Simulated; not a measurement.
# GeNH4 (doublet): correlated methods under varied settings, part 3 of 3

Gaussian basis; the settings change from run to run.

## 9. CCSD(T) on ROHF/STO-3G

The input, in.yaml:

```yaml
crystal:
  periodic: [false, false, false]
  atoms:
    - {symbol: Ge, position_ang: [0.000000, 0.013176, 0.296556]}
    - {symbol: N, position_ang: [0.000000, -0.127734, -1.567079]}
    - {symbol: H, position_ang: [0.000000, 1.462996, 0.821916]}
    - {symbol: H, position_ang: [1.257753, -0.722789, 0.783980]}
    - {symbol: H, position_ang: [-1.257753, -0.722789, 0.783980]}
    - {symbol: H, position_ang: [0.000000, 0.808032, -1.985333]}
basis:
  gaussian: {orbitals: STO-3G}
magnetization: {spin_polarized: false, initial_magnetization: 1}
correlation: {method: ccsd_t, electrons: outside_noble_gas}
accuracy: high
output: {forces: true}
```

Run with:

```bash
$ dft run in.yaml --threads 1 --pin off --events-out ev --progress --plain --max-ram 2393MiB
```

The program printed, shortened:

```text
Functional definition: HF
  name "HF"
  cite "Fock, Z. Phys. 61, 126 (1930) doi:10.1007/BF01340294"
  parent pbe
[...]
412 factors; integrals over basis functions are off by at most 4.0e-9 eV
[...]
mean field -57355.72911960 eV, -2107.7841680357 hartree, gradient 1.4e-8 eV, S^2 0.750000; 1 other end points of the search recorded, 0 dependent functions left out
[...]
Atom 2 at     0.000000     1.462996     0.821916 Å, force     0.000000    -1.268545    -0.395140 eV/Å
Atom 3 at     1.257753    -0.722789     0.783980 Å, force    -1.091776     0.654118    -0.368897 eV/Å
Atom 4 at    -1.257753    -0.722789     0.783980 Å, force     1.091776     0.654118    -0.368897 eV/Å
Atom 5 at     0.000000     0.808032    -1.985333 Å, force    -0.000000     2.822316    -0.865320 eV/Å
Dipole moment:    -0.000000     0.272080     0.172937 e Å
```

It took 1.3 s on 1 thread of AMD EPYC 7R43, shared host.

From the report: correlation -2.7075 eV; T1 0.012; largest double amplitude 0.06.

## 10. BCCD(T) on ROHF/cc-pVDZ

in.yaml: that of step 9 with these lines changed.

```diff
@@ -10,6 +10,6 @@
 basis:
-  gaussian: {orbitals: STO-3G}
+  gaussian: {orbitals: cc-pVDZ}
 magnetization: {spin_polarized: false, initial_magnetization: 1}
-correlation: {method: ccsd_t, electrons: outside_noble_gas}
-accuracy: high
+hamiltonian: {pseudopotentials: {relativity: none}}
+correlation: {method: bccd_t, electrons: outside_noble_gas}
 output: {forces: true}
```

Launched as before.

The program printed, shortened:

```text
Functional definition: HF
  name "HF"
  cite "Fock, Z. Phys. 61, 126 (1930) doi:10.1007/BF01340294"
  parent pbe
[...]
635 factors; integrals over basis functions are off by at most 1.2e-3 eV
[...]
mean field -58016.21618644 eV, -2132.0566200481 hartree, gradient 1.8e-6 eV, S^2 0.750000; 6 other end points of the search recorded, 0 dependent functions left out
[...]
Atom 2 at     0.000000     1.462996     0.821916 Å, force    -0.000000     0.108155     0.106248 eV/Å
Atom 3 at     1.257753    -0.722789     0.783980 Å, force     0.103101    -0.061132     0.073123 eV/Å
Atom 4 at    -1.257753    -0.722789     0.783980 Å, force    -0.103101    -0.061132     0.073123 eV/Å
Atom 5 at     0.000000     0.808032    -1.985333 Å, force    -0.000000     0.507084    -0.217065 eV/Å
Dipole moment:     0.000000     0.277044     0.112488 e Å
```

Wall time 16 s (1 thread of AMD EPYC 7R43, shared host); peak memory 0.31 GiB.

From the report: correlation -7.7902 eV; largest double amplitude 0.03.

## 11. The runs in one table


```
                                                       level         correlated  functions  energy (eV)  from UCCSDT(Q) (meV)    time
                                                  CISD/6-31G  outside noble gas         46  -58010.9985                         3.5 s
                                        CCSD(T) on UHF/6-31G            valence         46  -58015.3860                         8.5 s
                                               HF/def2-mTZVP                            67  -58017.4295                        0.78 s
                                         CCSD on UHF/cc-pVDZ  outside noble gas         61  -58023.8407                           9 s
                                                  HF/cc-pVDZ                            61  -58016.2162                7828.3   1.2 s
              BCCD/6-31G (on B3LYP orbitals, relativity set)  outside noble gas         46  -58484.6684                           7 s
MRCISD+Q(relaxed)(3,3)/STO-3G (excited root 1 of an average)            valence         27  -57356.5247                         3.6 s
                                      CCSD(T) on ROHF/STO-3G  outside noble gas         27  -57358.4366                         1.3 s
                                     BCCD(T) on ROHF/cc-pVDZ  outside noble gas         61  -58024.0064                          16 s
```

## 12. Results

The summary covers parts 1 to 3.

```
quantity                          value
    runs                              9
quickest          HF/def2-mTZVP, 0.78 s
 slowest  BCCD(T) on ROHF/cc-pVDZ, 16 s
```

In words: Total energies in different bases, with other cores or another treatment of relativity can't be set against each other. BCCD(T) on ROHF/cc-pVDZ took 20 times as long as HF/def2-mTZVP; the jobs differ in more than the method. Hartree-Fock, CASSCF and CASCI lack dynamic correlation by design.
